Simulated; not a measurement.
# Molecular dynamics of Zn₄Si₂H₃O₁₀, charge -1

The input (input.yaml):

```yaml
crystal:
  lattice:
    - [-4.225335, 5.41865, 2.583075]
    - [4.225335, -5.41865, 2.583075]
    - [4.225335, 5.41865, -2.583075]
  atoms:
    - { symbol: Zn, position: [0.1613, 0.2047, 0.366] }
    - { symbol: Zn, position: [0.8387, 0.7953, 0.634] }
    - { symbol: Zn, position: [0.1613, 0.7953, 0.9566] }
    - { symbol: Zn, position: [0.8387, 0.2047, 0.0434] }
    - { symbol: Si, position: [0.6541, 0.5076, 0.1465] }
    - { symbol: Si, position: [0.3611, 0.5076, 0.8535] }
    - { symbol: H, position: [0.1904, 0.5644, 0.374] }
    - { symbol: H, position: [0.1904, 0.8164, 0.626] }
    - { symbol: H, position: [0.6432, 0.2176, 0.5744] }
    - { symbol: O, position: [0.8417, 0.7964, 0.3657] }
    - { symbol: O, position: [0.4307, 0.476, 0.6343] }
    - { symbol: O, position: [0.8417, 0.476, 0.0453] }
    - { symbol: O, position: [0.4307, 0.7964, 0.9547] }
    - { symbol: O, position: [0.3607, 0.1938, 0.1669] }
    - { symbol: O, position: [0.0269, 0.1938, 0.8331] }
    - { symbol: O, position: [0.041, 0.346, 0.305] }
    - { symbol: O, position: [0.041, 0.736, 0.695] }
    - { symbol: O, position: [0.5912, 0.5912, 0.0] }
    - { symbol: O, position: [0.5195, 0.0195, 0.5] }
total_charge: -1
basis:
  ecutwfc: 420.0
kpoints:
  mp_grid: { grid: [2, 2, 2] }
hamiltonian:
  xc: pbe
  dispersion: d3bj
scf:
  occupations: { method: fermi_dirac, width: 0.05 }
  lower_state_search: "off"
  convergence: { dr2_threshold: 0.01 }
  max_iter: 80
md:
  timestep: 0.5
  n_steps: 200
  ensemble: nve
  temperature: 1000.0
  initial_velocities: maxwell_boltzmann
  seed: 112729
```

Run as:

```bash
$ dft run input.yaml --threads 1 --pin off --max-ram 3072MiB --backend cpu --events-out ev --progress --plain --runs-dir out
```

It starts from an unrelaxed structure (largest force component 4.42 eV/Å).

Output, in part (step lines):

```
md step     0: t =     0.00 fs  T =  1000.0 K  F+E_penalty+E_count = -20274.60734080 eV  E_kin = 2.326680 eV  conserved = -20272.28066082 eV  (6 SCF iters)
[... lines left out ...]
```

The steps, from the saved trajectory:

```csv
time (fs),T (K),potential energy less start (eV),conserved less start (meV/atom)
0.0,1000,0.000,0.00
3.0,945,0.127,-0.09
6.0,862,0.319,-0.08
9.0,670,0.772,0.20
12.0,612,0.902,-0.09
15.0,589,0.953,-0.16
18.0,521,1.113,-0.07
21.0,586,0.956,-0.32
24.0,586,0.960,-0.19
27.0,607,0.913,-0.02
30.0,678,0.746,-0.21
33.0,799,0.466,-0.13
36.0,823,0.416,0.16
39.0,892,0.249,-0.04
42.0,795,0.479,0.09
45.0,686,0.733,0.18
48.0,556,1.035,0.12
51.0,482,1.209,0.16
54.0,455,1.276,0.39
57.0,485,1.200,0.14
60.0,620,0.888,0.20
63.0,648,0.828,0.52
66.0,699,0.706,0.31
69.0,685,0.740,0.41
72.0,654,0.814,0.48
75.0,647,0.826,0.32
78.0,563,1.027,0.49
81.0,610,0.918,0.58
84.0,649,0.827,0.49
87.0,637,0.857,0.67
90.0,639,0.852,0.69
93.0,731,0.638,0.60
96.0,685,0.750,0.92
99.0,831,0.406,0.72
```

The run went to its last step. The conserved energy stayed within 0.95 meV per atom of its start (net change 0.95 meV per atom), so the integration is sound. A run of 0.1 ps of so small a system gives no equilibrium averages. The SCF threshold is loose, so the forces are noisy. Limits of this set-up: coarse k mesh, charged cell in a uniform background, uncorrected.

Mean squared displacements from the first frame to the last, about the centre of mass: Zn 0.06 Å², Si 0.01 Å², H 0.43 Å², O 0.10 Å².

Last frame:

```xyz
19
Lattice="-4.2253 5.4187 2.5831 4.2253 -5.4187 2.5831 4.2253 5.4187 -2.5831" Properties=species:S:1:pos:R:3
Zn 1.864 1.675 0.131
Zn 2.325 3.559 2.652
Zn 6.671 1.677 -0.074
Zn -2.303 3.843 2.320
Si -0.049 1.683 2.673
Si 4.160 3.890 0.009
H 3.166 -0.117 1.358
H 5.252 -0.016 1.498
H 0.411 4.660 0.253
O 1.408 2.122 3.402
O 2.852 3.292 0.764
O -1.459 2.291 3.270
O 5.553 3.389 0.688
O 0.005 1.884 1.046
O 4.176 3.458 -1.550
O 2.196 -0.073 0.854
O 6.039 0.051 0.429
O -0.029 0.092 2.901
O 0.164 5.291 -0.330
```

Run time: 8.5 min on 1 thread of Intel(R) Xeon(R) Platinum 8488C (Sapphire Rapids) (shared host), peak memory 0.69 GiB.
